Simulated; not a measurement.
**SiO2: a normal mode against strain**

Aim: map the energy of SiO₂ (P4_2/mnm, No. 136; 6 atoms in the cell) over two coordinates, and find its wells, ridges and stiffness.

Computed with an electronic-structure code (DFT LDA, scalar-relativistic, plane waves, PAW, unless a step's input says otherwise).

35 further runs of the same task are left out: 1 that didn't finish, 34 set aside as unsound or not needed. Runs told in other sessions of the task aren't counted.

## (1) The structure to begin with

Symmetry: P4_2/mnm, No. 136, tetragonal system. Conventional cell: a = 4.155 Å, b = 4.155 Å, c = 2.661 Å, α = 90.00°, β = 90.00°, γ = 90.00°. Around Si (site symmetry mmm) lie 6 O at 1.75 to 1.80 Å. Around O (site symmetry m2m) lie 3 Si at 1.75 to 1.80 Å.

Coordinates:

```
Si O
1.0
     4.15515    0.00000    0.00000
     0.00000    4.15515    0.00000
     0.00000    0.00000    2.66131
Si O
2 4
Direct
  0.50000 0.50000 0.50000
  0.00000 0.00000 0.00000
  0.69443 0.69443 0.00000
  0.19443 0.80557 0.50000
  0.30557 0.30557 0.00000
  0.80557 0.19443 0.50000
```

It goes back to an entry of the Materials Project, which need not be the stable form.

It is the result of an earlier relaxation at this level (volume 7.66 Å³/atom; gap on the mesh: 5.82 eV).

## (2) The grid

The energy is mapped over a normal mode and a strain (zone-centre modes of the cell shown) (x along [1 0 0], y along [0 1 0], z along [0 0 1] of the conventional cell).

The axes are (1) amplitude of mode 4 (219 cm⁻¹), largest displacement in the unstrained cell: 11 values from −0.283 Å; (2) normal strain along y: 7 values from −7.00 %.

Nothing else is relaxed (the pattern is fixed in fractional coordinates). Energies count from the relaxed high-symmetry cell. Points are written as (first, second).

The modes come from a phonon run on the reference cell, made beforehand.

Displacement patterns for an amplitude of 1 (Å):

```
atom      x1      y1     z1
 Si1   0.000   0.000  0.000
 Si2   0.000   0.000  0.000
  O3   0.707  -0.707  0.000
  O4   0.707   0.707  0.000
  O5  -0.707   0.707  0.000
  O6  -0.707  -0.707  0.000
```

Of the runs on the grid, 8 are shown in the steps below; the others differ only in the two coordinates.

## (3) Grid point (−0.283 Å, 7.00 %)

Input file input.yaml:

```yaml
crystal:
  lattice:
    - [4.1551517022, 0.0, 0.0]
    - [0.0, 4.4460123214, 0.0]
    - [0.0, 0.0, 2.6613102772]
  atoms:
    - { symbol: Si, position: [0.5, 0.5, 0.5] }
    - { symbol: Si, position: [0.0, 0.0, 0.0] }
    - { symbol: O, position: [0.6462655128, 0.742585086, 0.0] }
    - { symbol: O, position: [0.1462655128, 0.757414914, 0.5] }
    - { symbol: O, position: [0.3537344872, 0.257414914, 0.0] }
    - { symbol: O, position: [0.8537344872, 0.242585086, 0.5] }
basis:
  ecutwfc: 520.0
kpoints:
  mp_grid: { grid: [6, 6, 8] }
hamiltonian:
  xc: lda
  pseudopotentials: { kind: paw, paw: { folder: soft_1 } }
scf:
  occupations: { method: gaussian, width: 0.05 }
output:
  forces: true
  stress: true
  eigenvalues: true
```

Started as:

```
$ dft run input.yaml --threads 2 --pin off --max-ram 4096MiB --backend cpu --events-out ev --progress --plain --runs-dir out
```

What it wrote:

```text
Warning: <dir> the record states the generating functional pbe (its physics header spells it `PBE`), which answers neither for hamiltonian.xc's functional nor for the lda family's — results may be inconsistent (PPs are generated against a specific XC)
Warning: <dir> the record states the generating functional pbe (its physics header spells it `PBE`), which answers neither for hamiltonian.xc's functional nor for the lda family's — results may be inconsistent (PPs are generated against a specific XC)
Warning: RAYON_NUM_THREADS=2 ignored (pool sized by the plan → 2); use --threads N
Engine: dft, aarch64-unknown-linux-gnu
Pseudopotentials: kind: paw
Pseudopotential: Si, paw, valence charge 4, recommended cutoff 420 eV (normal), <dir>
Pseudopotential: O, paw, valence charge 6, recommended cutoff 420 eV (normal), <dir>
Functional definition: SPW92
  exchange = slater_x
  correlation = pw_c
Crystal: 6 atoms, lattice volume = 49.165 Å³
Basis set: ecut = 520 eV, 1319 PW (Γ)
Bands: 22, of which v1, the nominal top of the filled ones, is band 16 counted from 1 (15 counted from 0)
Symmetry: 8 space group operations
Space group: Pnnm (ITA 58), of the structure as read, at distance tolerance 3.7e-5 Å
k-points: 80 of 288
Non-local potential: Si, projectors of the file, l = 0: 2, l = 1: 2, l = 2: 1
Non-local potential: O, projectors of the file, l = 0: 2, l = 1: 2, l = 2: 1
PAW form: soft (Blöchl's): semilocal exchange-correlation on the pseudo side does not see the compensation charge
PAW frozen core: Si, regenerated for the run's functional, and the local potential with it (the file was generated under x = pbe(κ = 0.804, μ = 0.2195149727645171), c = pbe(β = 0.06672455060314922))
PAW frozen core: O, regenerated for the run's functional, and the local potential with it (the file was generated under x = pbe(κ = 0.804, μ = 0.2195149727645171), c = pbe(β = 0.06672455060314922))
PAW one-centre angular grid: Si, 110 points (default); XC on 64 Gauss nodes
PAW one-centre angular grid: O, 110 points (default); XC on 64 Gauss nodes
Initial density: superposition of atomic densities (chi_scale 0.1, normalization cell, long waves kept (reshape's long-wave potential 0.00 eV rms))
Initial wavefunctions: pseudopotential atomic-orbital guess
Functional: x = slater, c = lda
SCF iter   1: F=—  HF=-3445.907370 eV  |F-HF|=—  |Δ(HF+E_count)|=         —  Δρ=1.24e-1  dr2=6.39e0  ethr=3.10e-3  ⟨swp⟩=6.0  Hψ=9509  notcnv=0
preconditioner: auto → none  [insulator: Δε(μ)=5.328 eV  Ē_g=18.010 eV  σ=0.050 eV  W_gap=1.00  n_scr=10 (ndim 8)  ℏωp=30.0 eV  f_vac=0.000  D(μ)=0.00/eV (n_scr^D=0)  ε∞_Penn≈3.8]
SCF iter   2: F=—  HF=-3444.336938 eV  |F-HF|=—  |Δ(HF+E_count)|=    1.57e0  Δρ=6.60e-2  dr2=8.96e-1  ethr=3.10e-3  ⟨swp⟩=3.0  Hψ=4349  notcnv=0  defer=141
SCF iter   3: F=—  HF=-3444.102471 eV  |F-HF|=—  |Δ(HF+E_count)|=   2.34e-1  Δρ=2.25e-2  dr2=8.44e-2  ethr=2.80e-3  ⟨swp⟩=2.4  Hψ=3439  notcnv=0  defer=142
SCF iter   4: F=—  HF=-3444.102567 eV  |F-HF|=—  |Δ(HF+E_count)|=   9.65e-5  Δρ=1.04e-3  dr2=1.61e-4  ethr=2.64e-4  ⟨swp⟩=2.3  Hψ=2205  notcnv=0  defer=140
SCF iter   5: F=—  HF=-3444.102718 eV  |F-HF|=—  |Δ(HF+E_count)|=   1.50e-4  Δρ=1.99e-4  dr2=6.59e-6  ethr=5.03e-7  ⟨swp⟩=2.0  Hψ=2863  notcnv=0  defer=60
automatic band count: iteration 5 solves 21 bands in place of 22: the levels show a gap, and the empty bands left out lie too high to hold charge; the band table lists the bands solved (type scf.n_extra_bands for more)
SCF iter   6: F=—  HF=-3444.102721 eV  |F-HF|=—  |Δ(HF+E_count)|=   3.12e-6  Δρ=2.82e-5  dr2=1.72e-7  ethr=2.06e-8  ⟨swp⟩=2.0  Hψ=2808  notcnv=0  defer=60
SCF iter   7: F=-3444.102721 eV  HF=-3444.102721 eV  |F-HF|=5.94e-10  |Δ(HF+E_count)|=   3.13e-8  Δρ=2.31e-6  dr2=1.34e-9  ethr=3.13e-10  ⟨swp⟩=9.2  Hψ=8231  notcnv=0
SCF 1 converged in 7 iterations: F = -3444.102721 eV  dr2 = 1.34e-9
SCF converged after 7 iterations
Free energy (F): -3444.102721 eV
Harris-Foulkes:  -3444.102721 eV  (|F-HF|=5.94e-10)
Internal energy: -3444.102721 eV  (E = F + TS)
E sigma→0 (E₀):  -3444.102721 eV
Fermi energy:    11.445450 eV
--- Per-component energies (eV) ---
  E_band       = 43.348597
  E_kinetic    = 770.836986
  E_local      = -1210.146212  (includes V_loc(G=0)·N_el)
  E_nonlocal   = 257.945020
  E_hartree    = 436.218217
  E_xc         = -396.754778
  E_vxc        = -463.018813  (∫ρ·V_xc dr)
  E_paw        = -1579.003973  (= ΣΔE_a)
  E_vpaw       = -184.706801  (= ΣTr[D̂ρ^β])
  E_aug_tail   = 0.000894  (compensation charges beyond the density's cutoff)
  E_ewald      = -1723.755221
  E_core_change = 0.556347  (= ΣΔE_core)
  E_smearing   = -0.000000  (= −TS)
  E_closure    = -0.000000  (closes the sum)
  Σ components = -3444.102721   (vs F -3444.102721, Δ=0.00e0)
--- Forces (eV/Å), atoms counted from 1 ---
  atom   1  Si     0.00000000    -0.00000000     0.00000000
  atom   2  Si    -0.00000000     0.00000000     0.00000000
  atom   3  O      0.16974337    -2.09527894     0.00000000
  atom   4  O      0.16974337     2.09527894     0.00000000
  atom   5  O     -0.16974337     2.09527894     0.00000000
  atom   6  O     -0.16974337    -2.09527894     0.00000000
  max |Σ_I F_I| component: 0.00e0 eV/Å
--- Stress (GPa, compression-positive) ---
       -2.752181       0.000000       0.000000
        0.000000     -55.385512       0.000000
        0.000000       0.000000     -11.481746
  P = ⅓ Tr σ = -23.2065 GPa (-232.065 kbar)
--- Band table (eV; the first three rows and the last of 80) ---
  k-point 0: bands = ["-12.2206", "-9.4196", "-8.4437", "-8.2831", "-1.3203", "2.0923", "3.4374", "4.2942", "4.6541", "4.9004", "6.5184", "7.3544", "7.5409", "8.0987", "9.1216", "9.3470", "13.5439", "16.1633", "17.2338", "18.1481", "20.0848"]
  k-point 1: bands = ["-12.0119", "-9.2810", "-8.4135", "-8.2026", "-1.1834", "2.2898", "3.6032", "4.2798", "4.4186", "4.4875", "5.8117", "6.5883", "6.6389", "8.0889", "9.0201", "9.1204", "14.1581", "17.1347", "18.0462", "18.8657", "19.4385"]
  k-point 2: bands = ["-11.4132", "-8.9037", "-8.4306", "-8.0174", "-0.8275", "2.8457", "3.0318", "3.6673", "4.3794", "4.4423", "4.6583", "5.0842", "5.2258", "7.9791", "8.4715", "8.5342", "15.0921", "18.3240", "18.7308", "19.6013", "19.7317"]
  k-point 79: bands = ["-9.0993", "-9.0993", "-8.3531", "-8.3531", "-0.6762", "-0.6762", "1.6514", "1.6514", "5.0073", "5.0073", "5.1379", "5.1379", "7.8678", "7.8678", "8.3775", "8.3775", "14.9165", "14.9165", "19.1816", "19.1816", "19.7882"]
```

Wall time 6.1 s (2 threads of Arm Neoverse N1, shared host); peak memory 0.35 GiB.

Energy on the map's scale: 1.37 eV.

## (4) Grid point (−0.283 Å, −7.00 %)

Changes to input.yaml since step 3:

```diff
@@ -3,3 +3,3 @@
     - [4.1551517022, 0.0, 0.0]
-    - [0.0, 4.4460123214, 0.0]
+    - [0.0, 3.864291083, 0.0]
     - [0.0, 0.0, 2.6613102772]
```

Started as:

```
$ dft run input.yaml --threads 2 --pin off --max-ram 4096MiB --backend cpu --events-out ev --progress --plain --runs-dir out
```

What it wrote:

```text
[... 35 lines left out ...]
SCF 1 converged in 7 iterations: F = -3444.719326 eV  dr2 = 1.23e-8
SCF converged after 7 iterations
Free energy (F): -3444.719326 eV
Harris-Foulkes:  -3444.719326 eV  (|F-HF|=7.75e-9)
Internal energy: -3444.719326 eV  (E = F + TS)
E sigma→0 (E₀):  -3444.719326 eV
Fermi energy:    14.604529 eV
--- Per-component energies (eV) ---
  E_band       = 98.132458
  E_kinetic    = 792.912803
  E_local      = -1114.579237  (includes V_loc(G=0)·N_el)
  E_nonlocal   = 263.166763
  E_hartree    = 408.541924
  E_xc         = -402.843966
  E_vxc        = -470.718582  (∫ρ·V_xc dr)
  E_paw        = -1583.255585  (= ΣΔE_a)
  E_vpaw       = -189.737499  (= ΣTr[D̂ρ^β])
  E_aug_tail   = 0.000939  (compensation charges beyond the density's cutoff)
  E_ewald      = -1809.219313
  E_core_change = 0.556347  (= ΣΔE_core)
  E_smearing   = -0.000000  (= −TS)
  E_closure    = 0.000000  (closes the sum)
  Σ components = -3444.719326   (vs F -3444.719326, Δ=0.00e0)
--- Forces (eV/Å), atoms counted from 1 ---
  atom   1  Si     0.00000000    -0.00000000     0.00000000
  atom   2  Si     0.00000000     0.00000000     0.00000000
  atom   3  O      1.29237138    -0.48422230    -0.00000000
  atom   4  O      1.29237138     0.48422230    -0.00000000
  atom   5  O     -1.29237138     0.48422230     0.00000000
  atom   6  O     -1.29237138    -0.48422230     0.00000000
  max |Σ_I F_I| component: 2.22e-16 eV/Å
--- Stress (GPa, compression-positive) ---
       21.797132       0.000000      -0.000000
        0.000000      32.614037      -0.000000
       -0.000000      -0.000000       4.304013
  P = ⅓ Tr σ = 19.5717 GPa (195.717 kbar)
--- Band table (eV; the first three rows and the last of 80) ---
  k-point 0: bands = ["-11.3607", "-6.9976", "-6.9898", "-6.8999", "0.7620", "4.1567", "4.7609", "5.7235", "6.3176", "6.3453", "8.3521", "8.5143", "8.9604", "10.6154", "11.1265", "11.4690", "17.7400", "18.2485", "20.2046", "20.5911", "23.5440"]
  k-point 1: bands = ["-11.1440", "-6.9903", "-6.8768", "-6.7903", "0.8348", "4.3287", "4.7071", "5.4456", "6.0664", "6.4356", "7.7127", "7.8341", "8.2082", "10.5250", "10.9263", "11.3308", "18.9120", "18.9928", "21.0306", "21.4968", "22.6147"]
  k-point 2: bands = ["-10.5183", "-7.0877", "-6.5827", "-6.5091", "0.9611", "4.1610", "4.7558", "5.0022", "5.8699", "6.1793", "6.4722", "6.9933", "7.0263", "10.0675", "10.3094", "10.9128", "20.0862", "21.3592", "22.2114", "22.8106", "23.4370"]
  k-point 79: bands = ["-7.7491", "-7.7491", "-6.7490", "-6.7490", "0.5631", "0.5631", "2.8072", "2.8072", "7.2264", "7.2264", "7.3884", "7.3884", "9.4657", "9.4657", "10.5161", "10.5161", "19.8940", "19.8940", "22.3375", "22.3375", "24.2417"]
```

Run time: 5.3 s. Hardware: 2 threads of Arm Neoverse N1, shared host; peak memory 0.34 GiB.

Energy on the map's scale: 0.75 eV.

## (5) Point (0.000 Å, −2.33 %)

Input file input.yaml:

```yaml
crystal:
  lattice:
    - [4.1551517022, 0.0, 0.0]
    - [0.0, 4.0583366675, 0.0]
    - [0.0, 0.0, 2.6613102772]
  atoms:
    - { symbol: Si, position: [0.5, 0.5, 0.5] }
    - { symbol: Si, position: [0.0, 0.0, 0.0] }
    - { symbol: O, position: [0.6944252994, 0.6944252994, 0.0] }
    - { symbol: O, position: [0.1944252994, 0.8055747006, 0.5] }
    - { symbol: O, position: [0.3055747006, 0.3055747006, 0.0] }
    - { symbol: O, position: [0.8055747006, 0.1944252994, 0.5] }
basis:
  ecutwfc: 520.0
kpoints:
  mp_grid: { grid: [6, 6, 8] }
hamiltonian:
  xc: lda
  pseudopotentials: { kind: paw, paw: { folder: soft_1 } }
scf:
  occupations: { method: gaussian, width: 0.05 }
output:
  forces: true
  stress: true
  eigenvalues: true
```

Started as:

```
$ dft run input.yaml --threads 2 --pin off --max-ram 4096MiB --backend cpu --events-out ev --progress --plain --runs-dir out
```

What it wrote:

```text
[... 35 lines left out ...]
SCF 1 converged in 7 iterations: F = -3445.427689 eV  dr2 = 6.91e-9
SCF converged after 7 iterations
Free energy (F): -3445.427689 eV
Harris-Foulkes:  -3445.427689 eV  (|F-HF|=4.55e-9)
Internal energy: -3445.427689 eV  (E = F + TS)
E sigma→0 (E₀):  -3445.427689 eV
Fermi energy:    13.972247 eV
--- Per-component energies (eV) ---
  E_band       = 71.012466
  E_kinetic    = 788.173664
  E_local      = -1177.736967  (includes V_loc(G=0)·N_el)
  E_nonlocal   = 262.281932
  E_hartree    = 428.116301
  E_xc         = -401.298137
  E_vxc        = -468.743587  (∫ρ·V_xc dr)
  E_paw        = -1582.797494  (= ΣΔE_a)
  E_vpaw       = -189.198834  (= ΣTr[D̂ρ^β])
  E_aug_tail   = 0.000935  (compensation charges beyond the density's cutoff)
  E_ewald      = -1762.724269
  E_core_change = 0.556347  (= ΣΔE_core)
  E_smearing   = -0.000000  (= −TS)
  E_closure    = 0.000000  (closes the sum)
  Σ components = -3445.427689   (vs F -3445.427689, Δ=0.00e0)
--- Forces (eV/Å), atoms counted from 1 ---
  atom   1  Si    -0.00000000     0.00000000     0.00000000
  atom   2  Si     0.00000000     0.00000000     0.00000000
  atom   3  O      0.08573877     0.20110384     0.00000000
  atom   4  O      0.08573877    -0.20110384     0.00000000
  atom   5  O     -0.08573877    -0.20110384     0.00000000
  atom   6  O     -0.08573877     0.20110384     0.00000000
  max |Σ_I F_I| component: 0.00e0 eV/Å
--- Stress (GPa, compression-positive) ---
        5.080606       0.000000       0.000000
        0.000000      13.406976       0.000000
        0.000000       0.000000       5.035067
  P = ⅓ Tr σ = 7.8409 GPa (78.409 kbar)
--- Band table (eV; the first three rows and the last of 80) ---
  k-point 0: bands = ["-11.9157", "-8.0673", "-7.8494", "-7.6453", "-0.2809", "4.1661", "4.1819", "4.2819", "5.0890", "5.5650", "7.4538", "7.6108", "8.2506", "9.8537", "10.0788", "10.8744", "17.0700", "17.2564", "19.1571", "19.4457", "21.7587"]
  k-point 1: bands = ["-11.7006", "-7.9505", "-7.7436", "-7.6327", "-0.2162", "4.3605", "4.3994", "4.4552", "4.5495", "5.2388", "6.7565", "6.9159", "7.5837", "9.7019", "9.8956", "10.6552", "17.7767", "18.3910", "20.0636", "20.3536", "21.0166"]
  k-point 2: bands = ["-11.0802", "-7.7148", "-7.6445", "-7.4742", "-0.0765", "3.7663", "4.1177", "4.8580", "4.9256", "5.0876", "5.3475", "5.5028", "6.4266", "9.2176", "9.3411", "9.9712", "18.8330", "20.6814", "20.9598", "22.0109", "22.3042"]
  k-point 79: bands = ["-8.6382", "-8.6382", "-7.3793", "-7.3793", "-0.2989", "-0.2989", "2.2512", "2.2512", "6.2451", "6.2451", "6.2563", "6.2563", "9.0702", "9.0702", "9.2304", "9.2304", "18.4099", "18.4099", "21.8634", "21.8634", "22.6252"]
```

It took 5.5 s on 2 threads of Arm Neoverse N1, shared host; peak memory 0.34 GiB.

Energy on the map's scale: 0.044 eV.

## (6) The run at (0.000 Å, 7.00 %)

Changes to input.yaml since step 5:

```diff
@@ -3,3 +3,3 @@
     - [4.1551517022, 0.0, 0.0]
-    - [0.0, 4.0583366675, 0.0]
+    - [0.0, 4.4460123214, 0.0]
     - [0.0, 0.0, 2.6613102772]
```

Started as:

```
$ dft run input.yaml --threads 2 --pin off --max-ram 4096MiB --backend cpu --events-out ev --progress --plain --runs-dir out
```

What it wrote:

```text
[... 35 lines left out ...]
SCF 1 converged in 7 iterations: F = -3445.123672 eV  dr2 = 5.85e-9
SCF converged after 7 iterations
Free energy (F): -3445.123672 eV
Harris-Foulkes:  -3445.123672 eV  (|F-HF|=3.60e-9)
Internal energy: -3445.123672 eV  (E = F + TS)
E sigma→0 (E₀):  -3445.123672 eV
Fermi energy:    11.694206 eV
--- Per-component energies (eV) ---
  E_band       = 35.800412
  E_kinetic    = 774.414941
  E_local      = -1243.062377  (includes V_loc(G=0)·N_el)
  E_nonlocal   = 259.026312
  E_hartree    = 447.707761
  E_xc         = -397.483570
  E_vxc        = -463.919869  (∫ρ·V_xc dr)
  E_paw        = -1580.163375  (= ΣΔE_a)
  E_vpaw       = -186.077501  (= ΣTr[D̂ρ^β])
  E_aug_tail   = 0.000892  (compensation charges beyond the density's cutoff)
  E_ewald      = -1706.120602
  E_core_change = 0.556347  (= ΣΔE_core)
  E_smearing   = -0.000000  (= −TS)
  E_closure    = 0.000000  (closes the sum)
  Σ components = -3445.123672   (vs F -3445.123672, Δ=0.00e0)
--- Forces (eV/Å), atoms counted from 1 ---
  atom   1  Si    -0.00000000     0.00000000     0.00000000
  atom   2  Si    -0.00000000     0.00000000     0.00000000
  atom   3  O     -0.36278546    -0.69946754     0.00000000
  atom   4  O     -0.36278546     0.69946754     0.00000000
  atom   5  O      0.36278546     0.69946754     0.00000000
  atom   6  O      0.36278546    -0.69946754     0.00000000
  max |Σ_I F_I| component: 0.00e0 eV/Å
--- Stress (GPa, compression-positive) ---
      -10.695053       0.000000       0.000000
        0.000000     -32.945826       0.000000
        0.000000       0.000000     -11.026620
  P = ⅓ Tr σ = -18.2225 GPa (-182.225 kbar)
--- Band table (eV; the first three rows and the last of 80) ---
  k-point 0: bands = ["-12.4944", "-9.3623", "-8.8932", "-8.8365", "-1.2471", "2.8933", "3.1442", "3.4165", "4.4293", "4.4880", "6.3408", "6.7070", "7.0434", "8.1462", "8.7549", "9.3628", "14.0256", "16.0911", "17.2287", "18.0222", "19.8285"]
  k-point 1: bands = ["-12.2864", "-9.2371", "-8.8497", "-8.7380", "-1.1583", "3.0760", "3.3142", "3.6360", "3.8685", "4.1751", "5.6235", "5.9986", "6.2524", "8.0597", "8.5885", "9.2057", "14.7224", "17.1205", "18.0505", "18.8682", "19.3037"]
  k-point 2: bands = ["-11.6905", "-8.9039", "-8.8274", "-8.4934", "-0.9665", "2.8767", "3.1162", "3.5938", "3.7759", "4.1916", "4.3070", "4.5479", "5.0353", "7.7301", "8.0798", "8.6856", "15.8042", "18.7284", "19.0458", "19.6755", "20.4784"]
  k-point 79: bands = ["-9.5379", "-9.5379", "-8.4227", "-8.4227", "-1.0421", "-1.0421", "1.5147", "1.5147", "4.8451", "4.8451", "4.9134", "4.9134", "7.6384", "7.6384", "7.9126", "7.9126", "15.5870", "15.5870", "19.2625", "19.2625", "20.7384"]
```

It took 6.1 s on 2 threads of Arm Neoverse N1, shared host; peak memory 0.35 GiB.

That is 0.35 eV from the zero.

(Continued in part 2 of 2.)
